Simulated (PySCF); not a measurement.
**C₂H₆Cl₄Si₂: NMR shifts at several levels of theory**

Aim: compute the NMR shifts of C₂H₆Cl₄Si₂ (`C[Si](Cl)(Cl)[Si](C)(Cl)Cl`) at several levels, and see how far they spread and what each costs.

The runs use PySCF 2.14.0, with density-fitted response routines of our own; the level of theory stands in each step. All values are computed, except where a source is named. Atoms are numbered from 0 throughout.

**Experimental background.**

From U. Herzog, Habilitationsschrift, TU Bergakademie Freiberg, 2002/2003, for a solution: 29Si shift of Si1, Si4 against TMS 17.6 ppm.

The runs below are set against these values where they give the same quantity.

### 1 The starting structure

14 atoms, charge 0, multiplicity 1; geometry from: GFN2-xTB.

Bonds of the start (Å): C0–Si1 1.91, Si1–Cl2 2.03, Si1–Cl3 2.04, Si1–Si4 2.34, Si4–C5 1.90, Si4–Cl6 2.03, Si4–Cl7 2.03, C0–H8 1.09, C0–H9 1.09, C0–H10 1.09, C5–H11 1.09, C5–H12 1.09, C5–H13 1.09.

### 2 Optimising the geometry at PBE0-D3(BJ)/def2-SVP

Job settings and geometry (Å):

```
{"job": {"xc": "PBE0", "basis": "def2-SVP", "d3": "d3bj", "grid": 1, "kind": "geom"}, "charge": 0, "multiplicity": 1}
C      0.567402     2.036364     0.937330
Si    -0.364646     1.183812    -0.489397
Cl    -0.216750     2.372160    -2.128425
Cl    -2.333614     1.111628     0.022020
Si     0.402886    -0.990063    -0.876012
C     -0.356588    -2.222097     0.362641
Cl     2.424784    -1.054248    -0.654883
Cl    -0.018421    -1.650003    -2.748499
H      0.360894     1.556428     1.889496
H      1.641490     2.006171     0.779573
H      0.277601     3.080777     1.027435
H     -0.046242    -2.002058     1.379812
H     -1.441630    -2.185303     0.334995
H     -0.057769    -3.244043     0.141747
```

The program printed:

```text
step   0  E = -2498.11189505  max force = 0.020678
step   1  E = -2498.11739095  max force = 0.005383
step   2  E = -2498.11800310  max force = 0.003739
step   3  E = -2498.11813047  max force = 0.001590
step   4  E = -2498.11815127  max force = 0.000727
step   5  E = -2498.11816633  max force = 0.000372
step   6  E = -2498.11817075  max force = 0.000487
step   7  E = -2498.11817705  max force = 0.000615
step   8  E = -2498.11817996  max force = 0.000929
step   9  E = -2498.11818048  max force = 0.000964
step  10  E = -2498.11818650  max force = 0.000512
step  11  E = -2498.11819525  max force = 0.000531
step  12  E = -2498.11819579  max force = 0.000805
step  13  E = -2498.11820027  max force = 0.000822
step  14  E = -2498.11820582  max force = 0.000328
optimisation converged
```

Run time: 4.5 min. Hardware: 1 thread, shared host.

Step by step:

| step | energy from step 0 (eV) | largest force component (eV/Å) |
| --- | --- | --- |
| 0 | 0.0000 | 1.0633 |
| 1 | -0.1496 | 0.2768 |
| 2 | -0.1662 | 0.1923 |
| 3 | -0.1697 | 0.0818 |
| 4 | -0.1702 | 0.0374 |
| 5 | -0.1707 | 0.0191 |
| 6 | -0.1708 | 0.0250 |
| 7 | -0.1709 | 0.0316 |
| 8 | -0.1710 | 0.0478 |
| 9 | -0.1710 | 0.0496 |
| 10 | -0.1712 | 0.0263 |
| 11 | -0.1714 | 0.0273 |
| 12 | -0.1715 | 0.0414 |
| 13 | -0.1716 | 0.0423 |
| 14 | -0.1717 | 0.0169 |

Close pairs (by a distance rule), those that changed most:

| bond | before (Å) | after (Å) | change (Å) |
| --- | --- | --- | --- |
| C0–Si1 | 1.906 | 1.857 | -0.048 |
| Si4–C5 | 1.905 | 1.858 | -0.047 |
| Si4–Cl6 | 2.035 | 2.077 | +0.042 |
| Si1–Cl3 | 2.036 | 2.077 | +0.041 |
| Si4–Cl7 | 2.030 | 2.064 | +0.034 |
| Si1–Cl2 | 2.030 | 2.064 | +0.034 |
| C0–H9 | 1.086 | 1.101 | +0.015 |
| C5–H12 | 1.086 | 1.101 | +0.015 |

The end geometry stands in the next job.

| at the end point | value |
| --- | --- |
| point group (found at 0.08 Å tolerance) | C2 |
| rotational constants (GHz, main isotopes) | 0.849, 0.534, 0.514 |
| dipole moment (D) | 2.89 |

### 3 Nuclear shieldings: PBE0/def2-SVP

Job settings and geometry (Å):

```
{"job": {"kind": "nmr", "xc": "PBE0", "basis": "def2-SVP", "pop": true}, "charge": 0, "multiplicity": 1}
C      0.723631     2.031276     0.946144
Si    -0.130919     1.161139    -0.454873
Cl     0.167178     2.219661    -2.201004
Cl    -2.169148     1.059067    -0.069074
Si     0.582793    -1.036437    -0.784813
C     -0.072311    -2.243614     0.466201
Cl     2.656609    -0.994869    -0.682919
Cl     0.016738    -1.632808    -2.677515
H      0.527562     1.509764     1.895475
H      1.809152     2.041120     0.764041
H      0.365173     3.068187     1.030913
H      0.306381    -1.996313     1.469643
H     -1.172088    -2.200179     0.479233
H      0.242009    -3.267126     0.211868
```

With the program's defaults for keys left out, this is: GIAO PBE0/def2-SVP NMR shielding, non-relativistic, gas phase.

The program printed:

```text
coarse grid: 15640 points
cycle   1  E = -2497.7460439391  dE =  5.944e-01  |g| = 5.628e-01  |ddm| = 3.807e+00
cycle   2  E = -2497.6929539079  dE =  5.309e-02  |g| = 7.104e-01  |ddm| = 1.622e+00
cycle   3  E = -2497.8346475823  dE = -1.417e-01  |g| = 7.121e-02  |ddm| = 9.650e-01
cycle   4  E = -2497.8359884708  dE = -1.341e-03  |g| = 2.136e-02  |ddm| = 1.002e-01
cycle   5  E = -2497.8361050074  dE = -1.165e-04  |g| = 7.730e-03  |ddm| = 3.372e-02
cycle   6  E = -2497.8361217638  dE = -1.676e-05  |g| = 5.281e-04  |ddm| = 1.048e-02
cycle   7  E = -2497.8361218361  dE = -7.231e-08  |g| = 2.165e-04  |ddm| = 1.027e-03
final grid: 125488 points
cycle   8  E = -2498.0981166183  dE = -1.956e-05  |g| = 6.178e-03  |ddm| = 1.970e-02
cycle   9  E = -2498.0981138151  dE =  2.803e-06  |g| = 6.989e-03  |ddm| = 1.218e-02
cycle  10  E = -2498.0981266384  dE = -1.282e-05  |g| = 4.650e-04  |ddm| = 6.540e-03
cycle  11  E = -2498.0981266987  dE = -6.033e-08  |g| = 6.369e-05  |ddm| = 8.208e-04
cycle  12  E = -2498.0981266995  dE = -7.726e-10  |g| = 3.904e-05  |ddm| = 1.352e-04
cycle  13  E = -2498.0981267000  dE = -4.557e-10  |g| = 7.982e-06  |ddm| = 6.423e-05
converged SCF energy = -2498.0981267000

GIAO shielding tensors (ppm)
atom      isotropic    diamagn.    paramagn.     s11        s22        s33       span
  0 C      186.727     250.344     -63.617    176.143    186.193    197.845     21.702
  1 Si     359.001     880.592    -521.591    332.074    362.393    382.538     50.464
  2 Cl     913.932    1146.889    -232.956    805.489    941.110    995.198    189.709
  3 Cl     910.102    1148.873    -238.772    789.296    942.903    998.106    208.810
  4 Si     359.030     880.134    -521.103    332.181    362.147    382.764     50.583
  5 C      186.804     250.327     -63.523    176.071    186.273    198.067     21.996
  6 Cl     909.616    1147.840    -238.224    787.773    942.310    998.766    210.993
  7 Cl     913.750    1147.011    -233.262    806.404    940.694    994.151    187.746
  8 H       30.895      31.460      -0.566     27.081     28.573     37.030      9.949
  9 H       30.482      29.943       0.538     26.055     29.170     36.220     10.165
 10 H       30.381      27.612       2.770     26.373     27.859     36.911     10.538
 11 H       30.896      31.243      -0.347     27.112     28.513     37.064      9.952
 12 H       30.474      30.877      -0.403     25.955     29.253     36.215     10.260
 13 H       30.381      27.373       3.008     26.355     27.891     36.897     10.542
```

Run time: 28 s. Hardware: 1 thread, shared host.

Shifts follow as δ = σ(reference) − σ, with reference shieldings (ppm) from runs at the same level and on the same kind of geometry: 1H TMS 31.34, 13C TMS 193.7, 29Si TMS 407.2, 35Cl HCl 968. The references are single molecules in the gas phase. Atoms listed in one row are averaged.

| atoms | environment | σ (ppm) | δ (ppm) | measured |
| --- | --- | --- | --- | --- |
| C0, C5 | methyl carbon bonded to Si | 186.8 | 7.0 | – |
| H8, H9, H10, H11, H12, H13 | hydrogen on a methyl carbon bonded to Si | 30.58 | 0.76 | – |
| Si1, Si4 | silicon bonded to C, 2 Cl, Si | 359.0 | 48.2 | 17.6 |
| Cl2, Cl3, Cl6, Cl7 | chlorine bonded to Si | 912 | 56 | – |

Sources of the measured values: solution; U. Herzog, Habilitationsschrift, TU Bergakademie Freiberg, 2002/2003, against TMS.

Charges from the same density, by scheme (e):

| atoms | Mulliken | IAO | Hirshfeld | ESP fit |
| --- | --- | --- | --- | --- |
| C0, C5 | -0.33 | -0.71 | -0.21 | -0.55 |
| Si1, Si4 | 0.52 | 0.81 | 0.28 | 0.25 |
| Cl2, Cl3, Cl6, Cl7 | -0.24 | -0.30 | -0.11 | -0.12 |

Mayer bond orders: C0–Si1 1.02, Si1–Cl2 1.09, Si1–Cl3 1.06, Si1–Si4 0.92, Si4–C5 1.02, Si4–Cl6 1.06, Si4–Cl7 1.10.

### 4 Shielding tensors: PBE0/def2-TZVP

The job, as its differences from that of step 3:

```diff
@@ -1,2 +1,2 @@
-{"job": {"kind": "nmr", "xc": "PBE0", "basis": "def2-SVP", "pop": true}, "charge": 0, "multiplicity": 1}
+{"job": {"kind": "nmr", "xc": "PBE0", "basis": "def2-TZVP", "pop": true}, "charge": 0, "multiplicity": 1}
 C      0.723631     2.031276     0.946144
```

Method: GIAO PBE0/def2-TZVP NMR shielding, non-relativistic, gas phase.

The program printed:

```text
coarse grid: 15640 points
cycle   1  E = -2498.9465202578  dE =  6.392e-01  |g| = 5.796e-01  |ddm| = 2.991e+00
cycle   2  E = -2498.9000445756  dE =  4.648e-02  |g| = 7.247e-01  |ddm| = 1.051e+00
cycle   3  E = -2499.0281435010  dE = -1.281e-01  |g| = 9.945e-02  |ddm| = 6.223e-01
cycle   4  E = -2499.0304507632  dE = -2.307e-03  |g| = 3.650e-02  |ddm| = 1.205e-01
cycle   5  E = -2499.0307997929  dE = -3.490e-04  |g| = 8.315e-03  |ddm| = 3.248e-02
cycle   6  E = -2499.0308167258  dE = -1.693e-05  |g| = 2.390e-03  |ddm| = 8.829e-03
cycle   7  E = -2499.0308179371  dE = -1.211e-06  |g| = 4.361e-04  |ddm| = 2.258e-03
final grid: 125488 points
cycle   8  E = -2499.0277019067  dE = -5.250e-05  |g| = 7.628e-03  |ddm| = 3.751e-02
cycle   9  E = -2499.0276990652  dE =  2.842e-06  |g| = 7.878e-03  |ddm| = 1.045e-02
cycle  10  E = -2499.0277131989  dE = -1.413e-05  |g| = 8.748e-04  |ddm| = 5.634e-03
cycle  11  E = -2499.0277133705  dE = -1.716e-07  |g| = 1.819e-04  |ddm| = 9.266e-04
cycle  12  E = -2499.0277133784  dE = -7.910e-09  |g| = 6.152e-05  |ddm| = 2.053e-04
cycle  13  E = -2499.0277133793  dE = -8.204e-10  |g| = 2.070e-05  |ddm| = 5.954e-05
converged SCF energy = -2499.0277133793

GIAO shielding tensors (ppm)
atom      isotropic    diamagn.    paramagn.     s11        s22        s33       span
  0 C      179.342     248.644     -69.302    168.955    178.292    190.779     21.824
  1 Si     302.366     875.812    -573.445    272.870    302.042    332.187     59.318
  2 Cl     866.717    1147.824    -281.107    741.497    884.588    974.067    232.569
  3 Cl     861.802    1148.927    -287.124    725.382    886.249    973.777    248.395
  4 Si     302.429     875.599    -573.171    273.090    301.856    332.340     59.250
  5 C      179.426     248.746     -69.321    168.869    178.379    191.029     22.160
  6 Cl     861.395    1148.214    -286.819    723.885    886.523    973.778    249.893
  7 Cl     866.679    1147.845    -281.166    742.631    883.720    973.686    231.055
  8 H       30.953      30.495       0.458     27.395     28.713     36.752      9.357
  9 H       30.549      29.451       1.098     26.375     29.380     35.890      9.515
 10 H       30.488      27.990       2.498     26.787     28.237     36.440      9.653
 11 H       30.957      30.371       0.586     27.419     28.666     36.785      9.366
 12 H       30.536      30.077       0.459     26.265     29.456     35.887      9.622
 13 H       30.487      27.840       2.648     26.762     28.273     36.427      9.665
```

It took 88 s on 1 thread, shared host.

Key values: δ C0 7.3, Si1 29.2, Cl2 69, H8 0.82 ppm (means over like atoms).

### 5 NMR shieldings: PBE0/cc-pVDZ

The job, as its differences from that of step 4:

```diff
@@ -1,2 +1,2 @@
-{"job": {"kind": "nmr", "xc": "PBE0", "basis": "def2-TZVP", "pop": true}, "charge": 0, "multiplicity": 1}
+{"job": {"kind": "nmr", "xc": "PBE0", "basis": "cc-pVDZ", "pop": true}, "charge": 0, "multiplicity": 1}
 C      0.723631     2.031276     0.946144
```

Method: GIAO PBE0/cc-pVDZ NMR shielding, non-relativistic, gas phase.

The program printed:

```text
coarse grid: 15640 points
cycle   1  E = -2498.7911395389  dE =  7.386e-01  |g| = 5.689e-01  |ddm| = 6.454e+00
cycle   2  E = -2498.7374242143  dE =  5.372e-02  |g| = 7.146e-01  |ddm| = 3.039e+00
cycle   3  E = -2498.8830284308  dE = -1.456e-01  |g| = 7.838e-02  |ddm| = 1.706e+00
cycle   4  E = -2498.8847514478  dE = -1.723e-03  |g| = 1.938e-02  |ddm| = 2.016e-01
cycle   5  E = -2498.8848438886  dE = -9.244e-05  |g| = 8.104e-03  |ddm| = 5.046e-02
cycle   6  E = -2498.8848630700  dE = -1.918e-05  |g| = 5.654e-04  |ddm| = 1.776e-02
cycle   7  E = -2498.8848631570  dE = -8.691e-08  |g| = 2.305e-04  |ddm| = 1.557e-03
final grid: 125488 points
cycle   8  E = -2498.9285350992  dE = -1.324e-05  |g| = 6.600e-03  |ddm| = 4.568e-02
cycle   9  E = -2498.9285315731  dE =  3.526e-06  |g| = 7.563e-03  |ddm| = 2.531e-02
cycle  10  E = -2498.9285466096  dE = -1.504e-05  |g| = 5.094e-04  |ddm| = 1.360e-02
cycle  11  E = -2498.9285466876  dE = -7.791e-08  |g| = 8.308e-05  |ddm| = 1.391e-03
cycle  12  E = -2498.9285466892  dE = -1.601e-09  |g| = 4.338e-05  |ddm| = 3.009e-04
cycle  13  E = -2498.9285466897  dE = -5.703e-10  |g| = 7.931e-06  |ddm| = 1.137e-04
converged SCF energy = -2498.9285466897

GIAO shielding tensors (ppm)
atom      isotropic    diamagn.    paramagn.     s11        s22        s33       span
  0 C      189.228     247.082     -57.855    178.801    188.708    200.174     21.373
  1 Si     372.455     883.524    -511.068    348.817    374.361    394.188     45.371
  2 Cl     909.837    1148.359    -238.522    798.590    932.723    998.197    199.607
  3 Cl     905.470    1150.038    -244.568    782.891    935.411    998.109    215.218
  4 Si     372.498     883.244    -510.746    348.960    374.103    394.432     45.473
  5 C      189.304     247.113     -57.809    178.733    188.780    200.401     21.668
  6 Cl     905.077    1149.075    -243.999    781.318    935.573    998.338    217.020
  7 Cl     909.705    1148.409    -238.704    799.747    931.851    997.517    197.770
  8 H       30.836      30.770       0.066     26.985     28.600     36.923      9.938
  9 H       30.427      29.324       1.103     25.975     29.222     36.083     10.108
 10 H       30.307      27.126       3.181     26.363     27.724     36.834     10.471
 11 H       30.837      30.559       0.278     27.014     28.537     36.961      9.947
 12 H       30.417      30.206       0.211     25.871     29.309     36.072     10.201
 13 H       30.307      26.885       3.422     26.337     27.764     36.820     10.483
```

It took 32 s on 1 thread, shared host.

Key values: δ C0 7.5, Si1 46.1, Cl2 53, H8 0.77 ppm (means over like atoms).

### 6 NMR shieldings: PBE0/aug-cc-pVDZ

The job, as its differences from that of step 5:

```diff
@@ -1,2 +1,2 @@
-{"job": {"kind": "nmr", "xc": "PBE0", "basis": "cc-pVDZ", "pop": true}, "charge": 0, "multiplicity": 1}
+{"job": {"kind": "nmr", "xc": "PBE0", "basis": "aug-cc-pVDZ", "pop": true}, "charge": 0, "multiplicity": 1}
 C      0.723631     2.031276     0.946144
```

Method: GIAO PBE0/aug-cc-pVDZ NMR shielding, non-relativistic, gas phase.

The program printed:

```text
coarse grid: 15640 points
cycle   1  E = -2498.8182816908  dE =  7.273e-01  |g| = 5.545e-01  |ddm| = 7.379e+00
cycle   2  E = -2498.7687127794  dE =  4.957e-02  |g| = 6.936e-01  |ddm| = 2.912e+00
cycle   3  E = -2498.9031813362  dE = -1.345e-01  |g| = 8.547e-02  |ddm| = 1.602e+00
cycle   4  E = -2498.9053090613  dE = -2.128e-03  |g| = 2.040e-02  |ddm| = 2.020e-01
cycle   5  E = -2498.9054152270  dE = -1.062e-04  |g| = 8.036e-03  |ddm| = 5.506e-02
cycle   6  E = -2498.9054340410  dE = -1.881e-05  |g| = 8.279e-04  |ddm| = 1.807e-02
cycle   7  E = -2498.9054342174  dE = -1.764e-07  |g| = 3.433e-04  |ddm| = 2.502e-03
final grid: 125488 points
cycle   8  E = -2498.9491394150  dE = -1.787e-05  |g| = 6.515e-03  |ddm| = 1.072e-01
cycle   9  E = -2498.9491358256  dE =  3.589e-06  |g| = 7.525e-03  |ddm| = 2.688e-02
cycle  10  E = -2498.9491506146  dE = -1.479e-05  |g| = 5.243e-04  |ddm| = 1.406e-02
cycle  11  E = -2498.9491506981  dE = -8.352e-08  |g| = 1.000e-04  |ddm| = 1.409e-03
cycle  12  E = -2498.9491507005  dE = -2.435e-09  |g| = 4.844e-05  |ddm| = 3.488e-04
cycle  13  E = -2498.9491507012  dE = -7.071e-10  |g| = 1.260e-05  |ddm| = 1.341e-04
converged SCF energy = -2498.9491507012

GIAO shielding tensors (ppm)
atom      isotropic    diamagn.    paramagn.     s11        s22        s33       span
  0 C      188.383     186.269       2.113    178.093    187.549    199.507     21.414
  1 Si     383.040     869.764    -486.724    358.310    383.018    407.793     49.483
  2 Cl     901.089    1143.752    -242.663    789.994    920.186    993.087    203.093
  3 Cl     894.546    1144.834    -250.288    770.845    922.142    990.651    219.805
  4 Si     383.134     869.999    -486.865    358.580    382.791    408.032     49.452
  5 C      188.480     186.717       1.763    178.041    187.642    199.756     21.715
  6 Cl     894.317    1144.116    -249.799    769.237    922.322    991.392    222.155
  7 Cl     900.964    1143.789    -242.824    791.375    919.134    992.384    201.009
  8 H       30.794      22.323       8.471     27.014     28.465     36.903      9.889
  9 H       30.384      24.482       5.903     26.015     29.133     36.004      9.989
 10 H       30.300      29.774       0.526     26.373     27.954     36.572     10.199
 11 H       30.797      22.805       7.992     27.034     28.417     36.938      9.904
 12 H       30.372      23.096       7.276     25.909     29.215     35.994     10.085
 13 H       30.300      30.294       0.006     26.350     27.990     36.559     10.209
```

Run time: 67 s. Hardware: 1 thread, shared host.

In short: δ C0 6.7, Si1 33.6, Cl2 70, H8 0.90 ppm (means over like atoms).

### 7 Shielding tensors: PBE0/pcSseg-0

The job, as its differences from that of step 6:

```diff
@@ -1,2 +1,2 @@
-{"job": {"kind": "nmr", "xc": "PBE0", "basis": "aug-cc-pVDZ", "pop": true}, "charge": 0, "multiplicity": 1}
+{"job": {"kind": "nmr", "xc": "PBE0", "basis": "pcSseg-0", "pop": true}, "charge": 0, "multiplicity": 1}
 C      0.723631     2.031276     0.946144
```

With the program's defaults for keys left out, this is: GIAO PBE0/pcSseg-0 NMR shielding, non-relativistic, gas phase.

The program printed:

```text
coarse grid: 15640 points
cycle   1  E = -2495.5345940397  dE =  5.474e-01  |g| = 6.098e-01  |ddm| = 4.022e+00
cycle   2  E = -2495.4807450370  dE =  5.385e-02  |g| = 7.738e-01  |ddm| = 2.761e+00
cycle   3  E = -2495.6623347995  dE = -1.816e-01  |g| = 3.893e-02  |ddm| = 1.531e+00
cycle   4  E = -2495.6625644069  dE = -2.296e-04  |g| = 2.527e-02  |ddm| = 9.047e-02
cycle   5  E = -2495.6627452150  dE = -1.808e-04  |g| = 1.216e-03  |ddm| = 4.359e-02
cycle   6  E = -2495.6627457474  dE = -5.324e-07  |g| = 3.327e-04  |ddm| = 3.297e-03
final grid: 125488 points
cycle   7  E = -2495.9144663686  dE = -1.415e-05  |g| = 4.589e-03  |ddm| = 1.751e-02
cycle   8  E = -2495.9144639250  dE =  2.444e-06  |g| = 5.537e-03  |ddm| = 1.203e-02
cycle   9  E = -2495.9144719204  dE = -7.995e-06  |g| = 2.611e-04  |ddm| = 6.860e-03
cycle  10  E = -2495.9144719379  dE = -1.744e-08  |g| = 7.081e-05  |ddm| = 6.547e-04
cycle  11  E = -2495.9144719391  dE = -1.261e-09  |g| = 2.732e-05  |ddm| = 1.752e-04
cycle  12  E = -2495.9144719394  dE = -2.519e-10  |g| = 2.201e-06  |ddm| = 6.009e-05
converged SCF energy = -2495.9144719394

GIAO shielding tensors (ppm)
atom      isotropic    diamagn.    paramagn.     s11        s22        s33       span
  0 C      184.754     261.059     -76.305    172.011    183.585    198.667     26.655
  1 Si     271.584     876.191    -604.608    214.959    289.665    310.127     95.167
  2 Cl     923.265    1146.025    -222.760    821.595    926.138   1022.062    200.468
  3 Cl     921.213    1146.878    -225.665    808.058    936.821   1018.759    210.700
  4 Si     271.630     875.782    -604.152    215.049    289.569    310.271     95.222
  5 C      184.809     260.759     -75.950    171.885    183.656    198.886     27.001
  6 Cl     920.691    1146.595    -225.904    806.585    935.333   1020.154    213.569
  7 Cl     923.202    1146.083    -222.881    822.758    926.633   1020.215    197.458
  8 H       32.128      30.740       1.389     27.710     29.900     38.776     11.067
  9 H       31.683      30.349       1.334     26.718     30.423     37.909     11.190
 10 H       31.635      29.910       1.725     27.117     29.010     38.780     11.664
 11 H       32.134      30.720       1.415     27.754     29.832     38.817     11.063
 12 H       31.672      30.375       1.297     26.616     30.517     37.884     11.268
 13 H       31.634      29.906       1.728     27.103     29.030     38.768     11.664
```

It took 15 s on 1 thread, shared host.

In short: δ C0 8.7, Si1 76.9, Cl2 30, H8 1.02 ppm (means over like atoms).

### 8 Comparing the runs: NMR shifts

Shifts (ppm), means over like atoms, with basis size and wall time:

| run | C0 | H8 | Si1 | Cl2 | functions | time |
| --- | --- | --- | --- | --- | --- | --- |
| PBE0/def2-SVP | 7.0 | 0.76 | 48.2 | 56 | 166 | 28 s |
| PBE0/def2-TZVP | 7.3 | 0.82 | 29.2 | 69 | 320 | 88 s |
| PBE0/cc-pVDZ | 7.5 | 0.77 | 46.1 | 53 | 166 | 32 s |
| PBE0/aug-cc-pVDZ | 6.7 | 0.90 | 33.6 | 70 | 262 | 67 s |
| PBE0/pcSseg-0 | 8.7 | 1.02 | 76.9 | 30 | 108 | 15 s |
| measured | – | – | 17.6 | – | – | – |

Measured: solution; U. Herzog, Habilitationsschrift, TU Bergakademie Freiberg, 2002/2003.

### 9 Results

| quantity | value |
| --- | --- |
| point group | C2 |
| rotational constants (main isotopes) | 0.85, 0.53, 0.51 GHz |
| 13C shifts against TMS (PBE0/def2-SVP, means over atoms taken as alike) | 7.0 ppm |
| 1H shifts against TMS (PBE0/def2-SVP, means over atoms taken as alike) | 0.76 ppm |
| 29Si shifts against TMS (PBE0/def2-SVP, means over atoms taken as alike) | 48.2 ppm |
| 35Cl shifts against HCl (PBE0/def2-SVP, means over atoms taken as alike) | 56 ppm |
| measured, and computed on the same scale | Si1 δ 17.6, 48.2 ppm |
| range of the shift of Si1 | 29.2 to 76.9 ppm |

What this shows: Single values in the summary come from the first run of each kind that ended normally (PBE0/def2-SVP), which need not be the best level. Over 14 steps the energy fell by 0.172 eV; of the close pairs, C0–Si1 changed most, 1.906 to 1.857 Å. At PBE0/def2-SVP: The widest tensor belongs to Cl2, Cl3, Cl6, Cl7: span 199 ppm, with a paramagnetic part of -236 ppm. The one measured 29Si shift is missed by +30.6 ppm (computed less measured, unscaled). Vibration, temperature and solvent are missing from the calculation, and it holds one conformer, so part of the miss against the measured shifts is not the functional's. Across the 5 runs the shift of Si1 (with its like atoms) moves most, between 29.2 (PBE0/def2-TZVP) and 76.9 ppm (PBE0/pcSseg-0). Part of that comes from the computed reference. For the one measured 29Si shift, PBE0/def2-TZVP misses least (11.6 ppm, 88 s) and PBE0/pcSseg-0 most (59.3 ppm, 15 s). One molecule ranks no method: errors cancel, and vibration and temperature are missing from all runs.
